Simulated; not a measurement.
# F₂H₂MoN₂: a spread of methods and bases

How do the results and run time of F₂H₂MoN₂ respond when the settings are drawn wide?

Method: the settings change from run to run; program: unnamed code, Gaussian basis.

### 1 The geometry

The structure was relaxed beforehand with PBE0-D4 in a triple-zeta def2 set. Mo takes a core potential in def2 sets; no spin-orbit term is included.

SMILES `[NH]=[Mo](=[NH])([F])[F]`, 7 atoms, charge 0, spin multiplicity 1.

Atoms are counted from 1 here; the program's logs count them from 0.

Bond lengths: N1–Mo2 1.714 Å, N1–H6 1.011 Å, Mo2–N3 1.714 Å, Mo2–F4 1.856 Å, Mo2–F5 1.856 Å, N3–H7 1.011 Å. Angles: Mo2–N1–H6 153.2°, N1–Mo2–N3 108.5°, N1–Mo2–F4 108.3°, N1–Mo2–F5 108.3°, N3–Mo2–F4 108.3°, N3–Mo2–F5 108.3°, F4–Mo2–F5 115.0°, Mo2–N3–H7 153.1°.

### 2 CAM-B3LYP/def2-TZVPP

Options: atoms shaken by 0.08 Å, high accuracy.

in.yaml

```yaml
crystal:
  periodic: [false, false, false]
  atoms:
    - {symbol: N, position_ang: [-1.114451, 0.437548, 0.737313]}
    - {symbol: Mo, position_ang: [-0.317696, 0.153978, -0.592974]}
    - {symbol: N, position_ang: [1.376780, -0.631674, 0.136159]}
    - {symbol: F, position_ang: [-1.153406, -1.161210, -1.713047]}
    - {symbol: F, position_ang: [0.583783, 1.661199, -1.401647]}
    - {symbol: H, position_ang: [-1.335151, 0.675569, 1.848259]}
    - {symbol: H, position_ang: [1.863137, -0.969651, 0.720849]}
basis:
  gaussian: {orbitals: def2-TZVPP}
hamiltonian: {xc: {name: CAM-B3LYP}}
accuracy: high
output: {forces: true}
```

Command:

```sh
$ dft run in.yaml --threads 4 --pin off --events-out ev --progress --plain --max-ram 10444MiB
```

What it wrote, cut to the lines that bear on the results:

```text
Functional definition: CAM-B3LYP
  name "CAM-B3LYP"
  cite "Yanai, Tew & Handy, Chem. Phys. Lett. 393, 51 (2004) doi:10.1016/j.cplett.2004.06.011"
  cite "Iikura, Tsuneda, Yanai & Hirao, J. Chem. Phys. 115, 3540 (2001) doi:10.1063/1.1383587"
  cite "Becke, Phys. Rev. A 38, 3098 (1988) doi:10.1103/PhysRevA.38.3098"
  cite "Lee, Yang & Parr, Phys. Rev. B 37, 785 (1988) doi:10.1103/PhysRevB.37.785"
  cite "Vosko, Wilk & Nusair, Can. J. Phys. 58, 1200 (1980) doi:10.1139/p80-159"
[...]
  # Exact exchange under (alpha + beta erf(omega r))/r, Becke's under what is left of 1/r.
[...]
3505 factors; integrals over basis functions are off by at most 1.0e-7 eV
492 factors; integrals over basis functions are off by at most 1.6e-9 eV
[...]
mean field -10302.07790028 eV, -378.5943798359 hartree, gradient 6.5e-8 eV, S^2 0.000000; 0 other end points of the search recorded, 0 dependent functions left out
[...]
reference -10302.07792332 eV, -378.5943806827 hartree; 24, 24 occupied and 184, 184 virtual orbitals, 3505 factors
Total energy: -10302.07792332 eV, -378.5943806827 hartree
Atom 0 at    -1.114451     0.437548     0.737313 Å, force    -5.418506     2.930563     9.980107 eV/Å
Atom 1 at    -0.317696     0.153978    -0.592974 Å, force    12.106608    -4.723617    -4.313122 eV/Å
Atom 2 at     1.376780    -0.631674     0.136159 Å, force   -14.216136     8.074397   -14.116376 eV/Å
Atom 3 at    -1.153406    -1.161210    -1.713047 Å, force     0.259474     1.114519     0.875999 eV/Å
Atom 4 at     0.583783     1.661199    -1.401647 Å, force    -1.539211    -0.705154     0.543655 eV/Å
Atom 5 at    -1.335151     0.675569     1.848259 Å, force     0.734572    -0.967571    -3.928148 eV/Å
Atom 6 at     1.863137    -0.969651     0.720849 Å, force     8.073200    -5.723138    10.957885 eV/Å
Dipole moment:    -0.436861     0.159876     0.792981 e Å
```

Run time: 13 s. Hardware: 4 threads of Arm Neoverse V2, shared host; peak memory 1.3 GiB.

Largest force 21.600 eV/Å, dipole 4.42 D.

### 3 r2SCANh/def2-SVP

Set apart from the defaults: charge +1, multiplicity 2, D3(BJ) with three-body dispersion.

in.yaml

```yaml
crystal:
  periodic: [false, false, false]
  atoms:
    - {symbol: N, position_ang: [-1.082447, 0.555064, 0.789697]}
    - {symbol: Mo, position_ang: [-0.103522, 0.073371, -0.531724]}
    - {symbol: N, position_ang: [1.289229, -0.714475, 0.081556]}
    - {symbol: F, position_ang: [-1.060938, -1.145986, -1.552255]}
    - {symbol: F, position_ang: [0.441509, 1.597832, -1.439407]}
    - {symbol: H, position_ang: [-1.294196, 0.630564, 1.775795]}
    - {symbol: H, position_ang: [1.871666, -1.064368, 0.830740]}
basis:
  gaussian: {orbitals: def2-SVP}
total_charge: 1
magnetization: {spin_polarized: true, initial_magnetization: 1}
hamiltonian: {xc: {name: r2SCANh}, dispersion: d3bjatm}
```

The command is unchanged.

What it wrote, cut to the lines that bear on the results:

```text
Functional definition: r2SCANh
  name "r2SCANh"
  cite "Bursch, Neugebauer, Ehlert & Grimme, J. Chem. Phys. 156, 134105 (2022) doi:10.1063/5.0086040"
  cite "Furness, Kaplan, Ning, Perdew & Sun, J. Phys. Chem. Lett. 11, 8208 (2020) doi:10.1021/acs.jpclett.0c02405"
  cite "Furness, Kaplan, Ning, Perdew & Sun, J. Phys. Chem. Lett. 11, 9248 (2020) doi:10.1021/acs.jpclett.0c03077"
  parent r2scan
[...]
973 factors; integrals over basis functions are off by at most 7.0e-4 eV
[...]
mean field -10284.46347207 eV, -377.9470615389 hartree, gradient 1.6e-5 eV, S^2 0.843590; 6 other end points of the search recorded, 0 dependent functions left out
reference -10284.46350589 eV, -377.9470627817 hartree; 24, 23 occupied and 73, 74 virtual orbitals, 973 factors
Total energy: -10284.50693362 eV, -377.9486587213 hartree
```

It took 7 s on 4 threads of Arm Neoverse V2, shared host; peak memory 0.34 GiB.

⟨S²⟩ 0.844.

### 4 wB97M-V/def2-mTZVPP

This run has high accuracy.

Edit in.yaml of step 3 so:

```diff
@@ -11,5 +11,4 @@
 basis:
-  gaussian: {orbitals: def2-SVP}
-total_charge: 1
-magnetization: {spin_polarized: true, initial_magnetization: 1}
-hamiltonian: {xc: {name: r2SCANh}, dispersion: d3bjatm}
+  gaussian: {orbitals: def2-mTZVPP}
+hamiltonian: {xc: {name: wB97M-V}}
+accuracy: high
```

The command is unchanged.

What it wrote, cut to the lines that bear on the results:

```text
Functional definition: wB97M-V
  name "wB97M-V"
  cite "Mardirossian & Head-Gordon, J. Chem. Phys. 144, 214110 (2016) doi:10.1063/1.4952647"
  cite "Becke, J. Chem. Phys. 107, 8554 (1997) doi:10.1063/1.475007"
  cite "Vydrov & Van Voorhis, J. Chem. Phys. 133, 244103 (2010) doi:10.1063/1.3521275"
  # Of w^i u^j: cxij and so on, Table III.
[...]
  gx(w, u) = 1 - cx + cx01*u + cx10*w
  gss(w, u) = css00 + css04*u^4 + css10*w + css20*w^2 + css43*w^4*u^3
  gos(w, u) = cos00 + cos10*w + (cos20 + cos21*u)*w^2 + (cos60 + cos61*u)*w^6
[...]
      + integral(e_c_pw_mod_opposite_spin*gos(b97_w_opposite, b97_u_opposite)) + vv10(b, c)
2755 factors; integrals over basis functions are off by at most 1.3e-8 eV
458 factors; integrals over basis functions are off by at most 1.6e-9 eV
[...]
mean field -10303.45923966 eV, -378.6451431221 hartree, gradient 3.7e-8 eV, S^2 0.000000; 0 other end points of the search recorded, 0 dependent functions left out
reference -10303.45924945 eV, -378.6451434817 hartree; 24, 24 occupied and 115, 115 virtual orbitals, 2755 factors
Total energy: -10303.45924945 eV, -378.6451434817 hartree
```

It took 37 s on 4 threads of Arm Neoverse V2, shared host; peak memory 1.1 GiB.

### 5 rPW86-PBE/cc-pVTZ-DK

Options: charge -1, multiplicity 2.

Edit in.yaml of step 4 so:

```diff
@@ -11,4 +11,6 @@
 basis:
-  gaussian: {orbitals: def2-mTZVPP}
-hamiltonian: {xc: {name: wB97M-V}}
-accuracy: high
+  gaussian: {orbitals: cc-pVTZ-DK}
+total_charge: -1
+magnetization: {spin_polarized: true, initial_magnetization: 1}
+hamiltonian: {xc: {name: rPW86-PBE}}
+output: {forces: true}
```

Same command.

What it wrote, cut to the lines that bear on the results:

```text
Functional definition: rPW86-PBE
  name "rPW86-PBE"
  cite "Murray, Lee & Langreth, J. Chem. Theory Comput. 5, 2754 (2009) doi:10.1021/ct900365q"
  cite "Perdew, Burke & Ernzerhof, Phys. Rev. Lett. 77, 3865 (1996) doi:10.1103/PhysRevLett.77.3865"
  parent pbe
[...]
1368 factors; their error is unknown
[...]
mean field -118671.37836087 eV, -4361.0927164126 hartree, gradient 8.8e-6 eV, S^2 0.752579; 10 other end points of the search recorded, 0 dependent functions left out
[...]
reference -118671.37849916 eV, -4361.0927214947 hartree; 39, 38 occupied and 186, 187 virtual orbitals, 1368 factors
Total energy: -118671.37849916 eV, -4361.0927214947 hartree
Relativity: scalar
Atom 0 at    -1.082447     0.555064     0.789697 Å, force    -2.874572     1.486565     2.129495 eV/Å
Atom 1 at    -0.103522     0.073371    -0.531724 Å, force     0.051963    -0.038541     0.240278 eV/Å
Atom 2 at     1.289229    -0.714475     0.081556 Å, force     3.384848    -1.864266     0.259262 eV/Å
Atom 3 at    -1.060938    -1.145986    -1.552255 Å, force    -1.524829    -1.879762    -1.736976 eV/Å
Atom 4 at     0.441509     1.597832    -1.439407 Å, force     0.819568     2.401803    -1.561004 eV/Å
Atom 5 at    -1.294196     0.630564     1.775795 Å, force     0.133699    -0.086263     0.315615 eV/Å
Atom 6 at     1.871666    -1.064368     0.830740 Å, force     0.009322    -0.019536     0.353329 eV/Å
Dipole moment:    -0.039445     0.029150    -0.183557 e Å
```

Wall time 28 s (4 threads of Arm Neoverse V2, shared host); peak memory 0.65 GiB.

Largest force 3.874 eV/Å, ⟨S²⟩ 0.753.

### 6 CAM-B3LYP/def2-TZVPP

Options: a grid of angular degree 47, D3(BJ) with three-body dispersion.

Edit in.yaml of step 5 so:

```diff
@@ -11,6 +11,3 @@
 basis:
-  gaussian: {orbitals: cc-pVTZ-DK}
-total_charge: -1
-magnetization: {spin_polarized: true, initial_magnetization: 1}
-hamiltonian: {xc: {name: rPW86-PBE}}
-output: {forces: true}
+  gaussian: {orbitals: def2-TZVPP, final_grid: {core_spheres: 20, valence_spheres: 16, degree: 47}}
+hamiltonian: {xc: {name: CAM-B3LYP}, dispersion: d3bjatm}
```

Launched as before.

What it wrote, cut to the lines that bear on the results:

```text
Functional definition: CAM-B3LYP
  name "CAM-B3LYP"
  cite "Yanai, Tew & Handy, Chem. Phys. Lett. 393, 51 (2004) doi:10.1016/j.cplett.2004.06.011"
  cite "Iikura, Tsuneda, Yanai & Hirao, J. Chem. Phys. 115, 3540 (2001) doi:10.1063/1.1383587"
  cite "Becke, Phys. Rev. A 38, 3098 (1988) doi:10.1103/PhysRevA.38.3098"
  cite "Lee, Yang & Parr, Phys. Rev. B 37, 785 (1988) doi:10.1103/PhysRevB.37.785"
  cite "Vosko, Wilk & Nusair, Can. J. Phys. 58, 1200 (1980) doi:10.1139/p80-159"
[...]
  # Exact exchange under (alpha + beta erf(omega r))/r, Becke's under what is left of 1/r.
[...]
1089 factors; their error is unknown
260 factors; integrals over basis functions are off by at most 1.0e-5 eV
[...]
mean field -10305.88910425 eV, -378.7344389986 hartree, gradient 1.4e-5 eV, S^2 0.000000; 0 other end points of the search recorded, 0 dependent functions left out
reference -10305.88924682 eV, -378.7344442379 hartree; 24, 24 occupied and 184, 184 virtual orbitals, 1089 factors
Total energy: -10306.01979838 eV, -378.7392419194 hartree
```

Run time: 3.2 s. Hardware: 4 threads of Arm Neoverse V2, shared host; peak memory 0.55 GiB.

### 7 revPBE0/def2-mTZVPP

This run has charge +1, multiplicity 2, restricted open-shell orbitals, D3(BJ) with three-body dispersion.

Edit in.yaml of step 6 so:

```diff
@@ -11,3 +11,6 @@
 basis:
-  gaussian: {orbitals: def2-TZVPP, final_grid: {core_spheres: 20, valence_spheres: 16, degree: 47}}
-hamiltonian: {xc: {name: CAM-B3LYP}, dispersion: d3bjatm}
+  gaussian: {orbitals: def2-mTZVPP}
+total_charge: 1
+magnetization: {spin_polarized: false, initial_magnetization: 1}
+hamiltonian: {xc: {name: revPBE0}, dispersion: d3bjatm}
+output: {forces: true}
```

Same command.

What it wrote, cut to the lines that bear on the results:

```text
Functional definition: revPBE0
  name "revPBE0"
  cite "Zhang & Yang, Phys. Rev. Lett. 80, 890 (1998) doi:10.1103/PhysRevLett.80.890"
  cite "Adamo & Barone, J. Chem. Phys. 110, 6158 (1999) doi:10.1063/1.478522"
  cite "Perdew, Burke & Ernzerhof, Phys. Rev. Lett. 77, 3865 (1996) doi:10.1103/PhysRevLett.77.3865"
[...]
1128 factors; their error is unknown
[...]
mean field -10293.88762346 eV, -378.2933927145 hartree, gradient 9.2e-6 eV, S^2 0.750000; 7 other end points of the search recorded, 0 dependent functions left out
[...]
reference -10293.88767102 eV, -378.2933944623 hartree; 24, 23 occupied and 115, 116 virtual orbitals, 1128 factors
Total energy: -10294.21748642 eV, -378.3055149546 hartree
Atom 0 at    -1.082447     0.555064     0.789697 Å, force     1.243380    -0.772025     2.208795 eV/Å
Atom 1 at    -0.103522     0.073371    -0.531724 Å, force    -2.305401     1.524454    -6.379693 eV/Å
Atom 2 at     1.289229    -0.714475     0.081556 Å, force     0.836103    -0.583521     3.067102 eV/Å
Atom 3 at    -1.060938    -1.145986    -1.552255 Å, force     0.408869     0.493709     0.484573 eV/Å
Atom 4 at     0.441509     1.597832    -1.439407 Å, force    -0.211564    -0.639450     0.437819 eV/Å
Atom 5 at    -1.294196     0.630564     1.775795 Å, force    -0.921321     0.489943     0.361232 eV/Å
Atom 6 at     1.871666    -1.064368     0.830740 Å, force     0.949934    -0.513110    -0.179829 eV/Å
Dipole moment:     0.262631    -0.187557     1.063171 e Å
```

Run time: 13 s. Hardware: 4 threads of Arm Neoverse V2, shared host; peak memory 0.58 GiB.

Largest force 6.953 eV/Å.

### 8 r2SCANh/def2-SVPD

This run has a grid of angular degree 11, D3(BJ) dispersion.

Edit in.yaml of step 7 so:

```diff
@@ -11,6 +11,4 @@
 basis:
-  gaussian: {orbitals: def2-mTZVPP}
-total_charge: 1
-magnetization: {spin_polarized: false, initial_magnetization: 1}
-hamiltonian: {xc: {name: revPBE0}, dispersion: d3bjatm}
+  gaussian: {orbitals: def2-SVPD, final_grid: {core_spheres: 5, valence_spheres: 4, degree: 11}}
+hamiltonian: {xc: {name: r2SCANh}, dispersion: d3bj}
 output: {forces: true}
```

The command is unchanged.

What it wrote, cut to the lines that bear on the results:

```text
Warning: the engine holds no damping parameters fitted to this dispersion correction and functional, so the run takes those fitted to r2scanh beside the three-body term, which d3bj leaves out (hamiltonian.dispersion, under Limitations)
Functional definition: r2SCANh
  name "r2SCANh"
  cite "Bursch, Neugebauer, Ehlert & Grimme, J. Chem. Phys. 156, 134105 (2022) doi:10.1063/5.0086040"
  cite "Furness, Kaplan, Ning, Perdew & Sun, J. Phys. Chem. Lett. 11, 8208 (2020) doi:10.1021/acs.jpclett.0c02405"
  cite "Furness, Kaplan, Ning, Perdew & Sun, J. Phys. Chem. Lett. 11, 9248 (2020) doi:10.1021/acs.jpclett.0c03077"
  parent r2scan
[...]
1154 factors; their error is unknown
[...]
mean field -10295.65846283 eV, -378.3584698610 hartree, gradient 8.7e-6 eV, S^2 0.000000; 0 other end points of the search recorded, 0 dependent functions left out
[...]
reference -10295.65848283 eV, -378.3584705961 hartree; 24, 24 occupied and 112, 112 virtual orbitals, 1154 factors
Total energy: -10295.70206840 eV, -378.3600723360 hartree
Atom 0 at    -1.082447     0.555064     0.789697 Å, force    -0.204524     0.101211     0.264776 eV/Å
Atom 1 at    -0.103522     0.073371    -0.531724 Å, force    -0.191158     0.141051    -0.893060 eV/Å
Atom 2 at     1.289229    -0.714475     0.081556 Å, force     0.286262    -0.161763     0.118267 eV/Å
Atom 3 at    -1.060938    -1.145986    -1.552255 Å, force     0.054174     0.036050     0.116698 eV/Å
Atom 4 at     0.441509     1.597832    -1.439407 Å, force    -0.005105    -0.072018     0.112159 eV/Å
Atom 5 at    -1.294196     0.630564     1.775795 Å, force    -0.061707     0.026863     0.167952 eV/Å
Atom 6 at     1.871666    -1.064368     0.830740 Å, force     0.122058    -0.071395     0.113208 eV/Å
Dipole moment:     0.133383    -0.098731     0.624558 e Å
```

Wall time 1.6 s (4 threads of Arm Neoverse V2, shared host); peak memory 0.3 GiB.

Largest force 0.924 eV/Å, dipole 3.10 D.

### 9 revPBE0/def2-mTZVPP

Options: atoms shaken by 0.03 Å, a grid of angular degree 23, D3(BJ) with three-body dispersion, relativity set to none.

in.yaml

```yaml
crystal:
  periodic: [false, false, false]
  atoms:
    - {symbol: N, position_ang: [-1.081817, 0.524941, 0.774708]}
    - {symbol: Mo, position_ang: [-0.120934, 0.097398, -0.552898]}
    - {symbol: N, position_ang: [1.286418, -0.688716, 0.107666]}
    - {symbol: F, position_ang: [-1.074645, -1.169413, -1.564493]}
    - {symbol: F, position_ang: [0.463716, 1.565340, -1.427240]}
    - {symbol: H, position_ang: [-1.263006, 0.638697, 1.754247]}
    - {symbol: H, position_ang: [1.877538, -1.047451, 0.853084]}
basis:
  gaussian: {orbitals: def2-mTZVPP, final_grid: {core_spheres: 8, valence_spheres: 7, degree: 23}}
hamiltonian: {xc: {name: revPBE0}, dispersion: d3bjatm, pseudopotentials: {relativity: none}}
```

The command is unchanged.

What it wrote, cut to the lines that bear on the results:

```text
Functional definition: revPBE0
  name "revPBE0"
  cite "Zhang & Yang, Phys. Rev. Lett. 80, 890 (1998) doi:10.1103/PhysRevLett.80.890"
  cite "Adamo & Barone, J. Chem. Phys. 110, 6158 (1999) doi:10.1063/1.478522"
  cite "Perdew, Burke & Ernzerhof, Phys. Rev. Lett. 77, 3865 (1996) doi:10.1103/PhysRevLett.77.3865"
[...]
1128 factors; their error is unknown
[...]
mean field -10304.40967997 eV, -378.6800711593 hartree, gradient 4.5e-5 eV, S^2 0.000000; 0 other end points of the search recorded, 0 dependent functions left out
reference -10304.40974644 eV, -378.6800736021 hartree; 24, 24 occupied and 115, 115 virtual orbitals, 1128 factors
Total energy: -10304.74056296 eV, -378.6922308846 hartree
```

It took 0.8 s on 4 threads of Arm Neoverse V2, shared host.

### 10 The runs in one table

```csv
level,charge,multiplicity,geometry,functions,energy (eV),time
CAM-B3LYP/def2-TZVPP,0,1,shaken,208,-10302.078,13 s
r2SCANh/def2-SVP,1,2,relaxed,97,-10284.507,7 s
wB97M-V/def2-mTZVPP,0,1,relaxed,139,-10303.459,37 s
rPW86-PBE/cc-pVTZ-DK,-1,2,relaxed,225,-118671.378,28 s
CAM-B3LYP/def2-TZVPP,0,1,relaxed,208,-10306.020,3.2 s
revPBE0/def2-mTZVPP,1,2,relaxed,139,-10294.217,13 s
r2SCANh/def2-SVPD,0,1,relaxed,136,-10295.702,1.6 s
revPBE0/def2-mTZVPP,0,1,shaken,139,-10304.741,0.8 s
```

### 11 Results

| quantity | value |
| --- | --- |
| runs | 8 |
| quickest | revPBE0/def2-mTZVPP, 0.8 s |
| slowest | wB97M-V/def2-mTZVPP, 37 s |
| spread of total energies, same state and geometry | 10.3 eV |

wB97M-V/def2-mTZVPP took 46 times as long as revPBE0/def2-mTZVPP. The jobs differ in tasks and options as well as level. The totals spread over 10 eV; they can't be compared across methods or bases. 
